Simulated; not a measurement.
# ThTe: relativistic levels of theory

Aim: hold the cell of ThTe and change the physics step by step: no relativity; spin-orbit coupling on; point nuclei; inner shells corrected to Dirac's equation.

Method: DFT, at the level named in each step.

1 further run of the same task is left out (it didn't finish).

## 1. Starting point

It takes space group Pm-3m (No. 221, cubic). Conventional cell: a = 3.827 Å, b = 3.827 Å, c = 3.827 Å, α = 90.00°, β = 90.00°, γ = 90.00°. Around Th (site symmetry m-3m) lie 8 Te at 3.31 Å. Te (site symmetry m-3m) is surrounded by 8 Th at 3.31 Å.

As a file:

```xyz
2
Lattice="3.8270 0.0000 0.0000 0.0000 3.8270 0.0000 0.0000 0.0000 3.8270" Properties=species:S:1:pos:R:3 pbc="T T T"
Th    0.0000    0.0000    0.0000
Te    1.9135    1.9135    1.9135
```

The cell comes from a crystallographic database entry that wasn't checked; take it as a given geometry, which may be far from equilibrium.

Atoms are numbered in the order of the input: Th1, Te2.

## 2. No relativity, LAPW

Input file input.yaml:

```yaml
crystal:
  lattice:
    - [3.827, 0.0, 0.0]
    - [0.0, 3.827, 0.0]
    - [0.0, 0.0, 3.827]
  atoms:
    - { symbol: Th, position: [0.0, 0.0, 0.0] }
    - { symbol: Te, position: [0.5, 0.5, 0.5] }
kpoints:
  mp_grid: { grid: [9, 9, 9] }
  band_path:
    path:
      - [0.0, 0.0, 0.0]
      - [0.0, 0.5, 0.0]
      - [0.5, 0.5, 0.0]
      - [0.0, 0.0, 0.0]
      - [0.5, 0.5, 0.5]
      - [0.0, 0.5, 0.0]
      - [0.5, 0.5, 0.5]
      - [0.5, 0.5, 0.0]
    npoints: 5
scf:
  occupations: { method: fermi_dirac, width: 0.05 }
hamiltonian:
  xc: pbe
  pseudopotentials:
    kind: all_electron
    lapw: { basis_error: 0.0005 }
    relativity: none
output:
  forces: true
  stress: true
  eigenvalues: true
```

Command:

```sh
dft run input.yaml --threads 1 --pin off --max-ram 2048MiB --backend cpu --events-out ev --progress --plain --runs-dir out
```

The program printed (excerpt; [...] marks lines left out):

```text
LAPW: plane waves up to 6.629 Å⁻¹, error target 5.0e-4 eV per atom; Te in spheres of 1.660 Å, 24 of its electrons in bands, Dirac shells []; Th in spheres of 1.654 Å, 30 of its electrons in bands, Dirac shells []
[...]
Pseudopotentials: kind: all_electron
Pseudopotential: Th, LAPW, valence charge 30, Schrödinger's equation, point nucleus
Pseudopotential: Te, LAPW, valence charge 24, Schrödinger's equation, point nucleus
Functional definition: PBE
[...]
Crystal: 2 atoms, lattice volume = 56.050 Å³
Basis set: ecut = 167.44801197350907 eV, 257 PW (Γ), exchange–correlation at level 2
Bands: 33, of which v1, the nominal top of the filled ones, is band 27 counted from 1 (26 counted from 0)
Symmetry: 48 space group operations
Space group: Pm-3m (ITA 221), of the structure as read, at distance tolerance 3.8e-5 Å
k-points: 35 of 729
[...]
SCF iter   1: F=—  HF=-842963.213189 eV  |F-HF|=—  |Δ(HF+E_count)|=         —  Δρ=1.38e-1  dr2=2.78e1  ethr=5.15e-2  ⟨swp⟩=2.0  Hψ=6936  notcnv=0
[...]
the basis was enlarged: its passes take 847.2 KiB over the memory plan, 1 of 1 planned eigensolver slots
[...]
SCF iter  12: F=-842953.944984 eV  HF=-842953.944984 eV  |F-HF|=5.82e-10  |Δ(HF+E_count)|=   3.13e-8  Δρ=1.49e-6  dr2=1.81e-9  ethr=3.91e-10  ⟨swp⟩=2.8  Hψ=3670  notcnv=0
[...]
NSCF: frozen V_eff on 36 k-points
SCF converged after 12 iterations
Free energy (F): -842953.944984 eV
[...]
E sigma→0 (E₀):  -842953.905817 eV
Entropy (-TS):   -0.078335 eV (-39.167 meV/atom)
Fermi energy:    19.739235 eV
[...]
--- Forces (eV/Å), atoms counted from 1 ---
  atom   1  Th    -0.00000000     0.00000000    -0.00000000
  atom   2  Te     0.00000000     0.00000000     0.00000000
[...]
--- Stress (GPa, compression-positive) ---
        5.540646       0.000000       0.000000
        0.000000       5.540646       0.000000
        0.000000       0.000000       5.540646
  P = ⅓ Tr σ = 5.5406 GPa (55.406 kbar)
--- Band table (eV; the first three rows and the last of 35) ---
[...]
```

It took 35 s on 1 thread of AMD EPYC, shared host; peak memory 0.37 GiB.

In short: pressure 5.54 GPa; no gap.

## 3. Spin-orbit coupling on, LAPW

input.yaml, as its differences from that of step 2:

```diff
@@ -25,6 +25,3 @@
   xc: pbe
-  pseudopotentials:
-    kind: all_electron
-    lapw: { basis_error: 0.0005 }
-    relativity: none
+  pseudopotentials: { kind: all_electron, lapw: { basis_error: 0.0005 } }
 output:
@@ -33 +30,4 @@
   eigenvalues: true
+magnetization:
+  noncollinear: true
+  spin_orbit: true
```

Command:

```sh
dft run input.yaml --threads 1 --pin off --max-ram 2048MiB --backend cpu --events-out ev --progress --plain --runs-dir out
```

The program printed:

```text
LAPW: plane waves up to 6.649 Å⁻¹, error target 5.0e-4 eV per atom; Dirac's equation on spinors; Te in spheres of 1.660 Å, 24 of its electrons in bands; Th in spheres of 1.654 Å, 30 of its electrons in bands
Engine: dft
[... 1 set-up line as earlier in the session ...]
Pseudopotential: Th, LAPW, valence charge 30, Dirac's equation, gaussian nucleus
Pseudopotential: Te, LAPW, valence charge 24, Dirac's equation, gaussian nucleus
[... 1 set-up line as earlier in the session ...]
  parameter kappa = 0.804
  parameter beta = 0.06672455060314922
  exchange = pbe_x(kappa = kappa, mu = beta*pi^2/3)
  correlation = pbe_c(beta = beta)
non-collinear run that drives no moment, with spin-orbit: no starting moment large enough to seed its density (crystal.atoms[].spin), no starting occupations that ask for one, no magnetisation constraint and no magnetic field, so the semilocal B_xc is pinned to zero
Crystal: 2 atoms, lattice volume = 56.050 Å³
Basis set: ecut = 168.43929734546364 eV, 257 PW (Γ), exchange–correlation at level 2
Bands: 66, of which v1, the nominal top of the filled ones, is band 54 counted from 1 (53 counted from 0)
Symmetry: 48 space group operations + 48 with time reversal
Magnetic group: BNS 221.93 (UNI 1595), of the structure as read, at distance tolerance 3.8e-5 Å
k-points: 35 of 729
Non-local potential: Th, projectors of the file, none
Non-local potential: Te, projectors of the file, none
Initial density: superposition of atomic densities (chi_scale 0.1, normalization cell, long waves kept (reshape's long-wave potential 0.00 eV rms))
Initial wavefunctions: plane waves of lowest kinetic energy (no species holds an atomic orbital)
Functional: x = pbe(κ = 0.804, μ = 0.2195149727645171), c = pbe(β = 0.06672455060314922)
iter 1 solved again at ethr=1.51e-4 eV; its pass at ethr=1.00e-1 eV (dr2=8.15e-2 eV) is discarded
SCF iter   1: F=—  HF=-906672.353073 eV  |F-HF|=—  |Δ(HF+E_count)|=         —  Δρ=9.97e-3  dr2=8.16e-2  dr2_m=0.00e0 (ungated)  ethr=1.51e-4  |M|=0.00e0 ∫|m|=0.00e0 μB  β_m=0.30  ⟨swp⟩=3.0  Hψ=15534  notcnv=0
preconditioner: auto → Kerker (q_TF=auto, 2.711 Å⁻¹)  [metal: Δε(μ)=0.086 eV  Ē_g=9.342 eV  σ=0.050 eV  W_gap=0.38  n_scr=18 (ndim 8)  ℏωp=18.6 eV  f_vac=0.000  D(μ)=1.33/eV (n_scr^D=6)]
spin=Noncollinear: Kerker preconditioning applied to the charge; magnetization (m_x, m_y, m_z) channels mix plain (no charge-response kernel on spin).
SCF iter   2: F=—  HF=-906672.298212 eV  |F-HF|=—  |Δ(HF+E_count)|=   5.49e-2  Δρ=7.54e-3  dr2=2.90e-2  dr2_m=0.00e0 (ungated)  ethr=1.51e-4  |M|=0.00e0 ∫|m|=0.00e0 μB  β_m=0.38  ⟨swp⟩=2.0  Hψ=7562  notcnv=0
SCF iter   3: F=—  HF=-906672.295609 eV  |F-HF|=—  |Δ(HF+E_count)|=   2.60e-3  Δρ=5.28e-3  dr2=1.25e-2  dr2_m=0.00e0 (ungated)  ethr=5.37e-5  |M|=0.00e0 ∫|m|=0.00e0 μB  β_m=0.69  ⟨swp⟩=2.0  Hψ=7240  notcnv=0
SCF iter   4: F=—  HF=-906672.299836 eV  |F-HF|=—  |Δ(HF+E_count)|=         —  Δρ=1.58e-3  dr2=1.55e-3  dr2_m=0.00e0 (ungated)  ethr=2.32e-5  |M|=0.00e0 ∫|m|=0.00e0 μB  β_m=0.71  ⟨swp⟩=2.0  Hψ=7214  notcnv=0
the basis was enlarged: its passes take 5.6 MiB over the memory plan, 1 of 1 planned eigensolver slots
SCF iter   5: F=—  HF=-906672.299937 eV  |F-HF|=—  |Δ(HF+E_count)|=   1.01e-4  Δρ=5.99e-4  dr2=2.43e-4  dr2_m=0.00e0 (ungated)  ethr=2.87e-6  |M|=0.00e0 ∫|m|=0.00e0 μB  β_m=0.81  ⟨swp⟩=2.0  Hψ=7242  notcnv=0
SCF iter   6: F=—  HF=-906672.300026 eV  |F-HF|=—  |Δ(HF+E_count)|=   8.96e-5  Δρ=1.77e-4  dr2=2.94e-5  dr2_m=0.00e0 (ungated)  ethr=4.51e-7  |M|=0.00e0 ∫|m|=0.00e0 μB  β_m=0.78  ⟨swp⟩=2.0  Hψ=7214  notcnv=0
SCF iter   7: F=—  HF=-906672.300018 eV  |F-HF|=—  |Δ(HF+E_count)|=   7.86e-6  Δρ=1.12e-4  dr2=1.88e-5  dr2_m=0.00e0 (ungated)  ethr=5.44e-8  |M|=0.00e0 ∫|m|=0.00e0 μB  β_m=0.89  ⟨swp⟩=2.0  Hψ=7218  notcnv=0
SCF iter   8: F=—  HF=-906672.300018 eV  |F-HF|=—  |Δ(HF+E_count)|=   6.02e-7  Δρ=5.47e-5  dr2=5.41e-6  dr2_m=0.00e0 (ungated)  ethr=3.47e-8  |M|=0.00e0 ∫|m|=0.00e0 μB  β_m=0.87  ⟨swp⟩=2.0  Hψ=7218  notcnv=0
iter 9 solved again at ethr=7.23e-10 eV; its pass at ethr=1.00e-8 eV (dr2=3.90e-7 eV) is discarded
SCF iter   9: F=—  HF=-906672.300016 eV  |F-HF|=—  |Δ(HF+E_count)|=   1.74e-6  Δρ=1.70e-5  dr2=3.89e-7  dr2_m=0.00e0 (ungated)  ethr=7.23e-10  |M|=0.00e0 ∫|m|=0.00e0 μB  β_m=0.88  ⟨swp⟩=2.0  Hψ=11932  notcnv=0
SCF iter  10: F=-906672.300016 eV  HF=-906672.300016 eV  |F-HF|=1.29e-8  |Δ(HF+E_count)|=   9.60e-8  Δρ=7.23e-6  dr2=2.15e-8  dr2_m=0.00e0 (ungated)  ethr=7.21e-10  |M|=0.00e0 ∫|m|=0.00e0 μB  ⟨swp⟩=2.0  Hψ=7220  notcnv=0
SCF 1 converged in 10 iterations: F = -906672.300016 eV  dr2 = 2.15e-8
NSCF: frozen V_eff on 36 k-points
SCF converged after 10 iterations
Magnetization: |M| = 0.0000 μB,  M = (+0.0000, +0.0000, +0.0000) μB
Absolute magnetization: 0.0000 μB (∫|m|)
  site 0: m = (+0.0000, +0.0000, +0.0000) μB, |m| = 0.0000 μB  (R = 1.65 Å)
  site 1: m = (+0.0000, +0.0000, +0.0000) μB, |m| = 0.0000 μB  (R = 1.66 Å)
Free energy (F): -906672.300016 eV
Harris-Foulkes:  -906672.300016 eV  (|F-HF|=1.29e-8)
Internal energy: -906672.290677 eV  (E = F + TS)
E sigma→0 (E₀):  -906672.295347 eV
Entropy (-TS):   -0.009338 eV (-4.669 meV/atom)
Fermi energy:    19.983580 eV
--- Per-component energies (eV) ---
  E_band       = -3036.239814
  E_kinetic    = 1068396.626301
  E_xc         = -17304.782251
  E_electrostatic = -1957764.134727  (all electrons and nuclei)
  E_smearing   = -0.009338  (= −TS)
  E_closure    = -0.000000  (closes the sum)
  E_atoms      = -906659.629933  (free atoms, spherical and without spin; not in F)
  Σ components = -906672.300016   (vs F -906672.300016, Δ=0.00e0)
  Basis errors (estimates in eV, not in F): energy 1.7e-4 per atom: plane waves 1.5e-4 (8.0e-5 summed), levels above the bands 4.2e-21, relativity 2.1e-7, radial functions 1.7e-5, core shells 4.5e-8; eigenvalues (radial functions only) 7.7e-7; not estimated: angular momenta, meshes, grids; target (lapw.basis_error) 5.0e-4; muffin-tin radii Te 1.660 Å, Th 1.654 Å
--- Forces (eV/Å), atoms counted from 1 ---
  atom   1  Th     0.00000000     0.00000000     0.00000000
  atom   2  Te     0.00000000    -0.00000000     0.00000000
  max |Σ_I F_I| component: 1.89e-29 eV/Å
--- Stress (GPa, compression-positive) ---
        1.865601       0.000000       0.000000
        0.000000       1.865601       0.000000
        0.000000       0.000000       1.865601
  P = ⅓ Tr σ = 1.8656 GPa (18.656 kbar)
--- Band table (eV; the first three rows and the last of 35) ---
  k-point 0: bands = ["-255.2951", "-255.2951", "-198.3325", "-198.3325", "-151.9602", "-151.9602", "-151.9602", "-151.9602", "-140.0669", "-140.0669", "-96.8973", "-96.8973", "-87.1908", "-87.1908", "-87.1908", "-87.1908", "-68.3209", "-68.3209", "-68.3209", "-68.3209", "-61.5176", "-61.5176", "-61.4938", "-61.4938", "-61.4938", "-61.4938", "-19.8891", "-19.8891", "-18.3695", "-18.3695", "-18.3695", "-18.3695", "-16.9078", "-16.9078", "-16.9055", "-16.9055", "-16.9055", "-16.9055", "-3.4968", "-3.4968", "4.1865", "4.1865", "4.1865", "4.1865", "6.8657", "6.8657", "17.1613", "17.1613", "17.8937", "17.8937", "17.8937", "17.8937", "18.3919", "18.3919", "18.3919", "18.3919", "21.2962", "21.2962", "21.4844", "21.4844", "21.4844", "21.4844", "21.6433", "21.6433", "22.1205", "22.1205"]
  k-point 1: bands = ["-255.2951", "-255.2951", "-198.3325", "-198.3325", "-151.9602", "-151.9602", "-151.9602", "-151.9602", "-140.0669", "-140.0669", "-96.8973", "-96.8973", "-87.1908", "-87.1908", "-87.1908", "-87.1908", "-68.3209", "-68.3209", "-68.3208", "-68.3208", "-61.5176", "-61.5176", "-61.4938", "-61.4938", "-61.4938", "-61.4938", "-19.8849", "-19.8849", "-18.3695", "-18.3695", "-18.3693", "-18.3693", "-16.9080", "-16.9080", "-16.9055", "-16.9055", "-16.9050", "-16.9050", "-3.5103", "-3.5103", "4.0322", "4.0322", "4.2042", "4.2042", "7.0828", "7.0828", "16.6347", "16.6347", "17.6769", "17.6769", "17.9684", "17.9684", "18.2659", "18.2659", "18.6576", "18.6576", "21.2584", "21.2584", "21.3882", "21.3882", "21.4753", "21.4753", "22.0639", "22.0639", "22.2287", "22.2287"]
  k-point 2: bands = ["-255.2951", "-255.2951", "-198.3325", "-198.3325", "-151.9602", "-151.9602", "-151.9602", "-151.9602", "-140.0669", "-140.0669", "-96.8973", "-96.8973", "-87.1908", "-87.1908", "-87.1908", "-87.1908", "-68.3209", "-68.3209", "-68.3208", "-68.3208", "-61.5176", "-61.5176", "-61.4938", "-61.4938", "-61.4938", "-61.4938", "-19.8742", "-19.8742", "-18.3696", "-18.3696", "-18.3688", "-18.3688", "-16.9085", "-16.9085", "-16.9055", "-16.9055", "-16.9039", "-16.9039", "-3.5453", "-3.5453", "3.7125", "3.7125", "4.2495", "4.2495", "7.5928", "7.5928", "15.4383", "15.4383", "17.3183", "17.3183", "17.9311", "17.9311", "18.1972", "18.1972", "19.5337", "19.5337", "21.0756", "21.0756", "21.2602", "21.2602", "21.5055", "21.5055", "21.9411", "21.9411", "22.3900", "22.3900"]
  k-point 34: bands = ["-255.2951", "-255.2951", "-198.3325", "-198.3325", "-151.9602", "-151.9602", "-151.9602", "-151.9602", "-140.0669", "-140.0669", "-96.8974", "-96.8974", "-87.1909", "-87.1909", "-87.1909", "-87.1909", "-68.3208", "-68.3208", "-68.3208", "-68.3208", "-61.5177", "-61.5177", "-61.4936", "-61.4936", "-61.4936", "-61.4936", "-19.7885", "-19.7885", "-18.3677", "-18.3677", "-18.3674", "-18.3674", "-16.9125", "-16.9125", "-16.9000", "-16.9000", "-16.8999", "-16.8999", "-3.7587", "-3.7587", "3.5274", "3.5274", "3.5393", "3.5393", "8.7305", "8.7305", "13.9837", "13.9837", "14.3379", "14.3379", "14.4877", "14.4877", "21.2242", "21.2242", "21.4096", "21.4096", "21.4220", "21.4220", "21.8789", "21.8789", "22.3574", "22.3574", "22.3710", "22.3710", "22.5421", "22.5421"]
```

Wall time 5.7 min (1 thread of AMD EPYC, shared host); peak memory 0.67 GiB.

In short: pressure 1.87 GPa; no gap.

At the corners of the path (eV, zero at the Fermi level):

```csv
point,band 51,band 52,band 53,band 54,band 55,band 56,band 57
Γ,-2.09,-2.09,-1.59,-1.59,-1.59,-1.59,1.31
X,-2.67,-2.67,-1.12,-1.12,0.32,0.32,1.23
M,-1.84,-1.84,-1.81,-1.81,0.84,0.84,0.97
Γ,-2.09,-2.09,-1.59,-1.59,-1.59,-1.59,1.31
R,-5.75,-5.75,1.39,1.39,1.47,1.47,1.47
X,-2.67,-2.67,-1.12,-1.12,0.32,0.32,1.23
R,-5.75,-5.75,1.39,1.39,1.47,1.47,1.47
M,-1.84,-1.84,-1.81,-1.81,0.84,0.84,0.97
```

(Continued in part 2 of 2.)
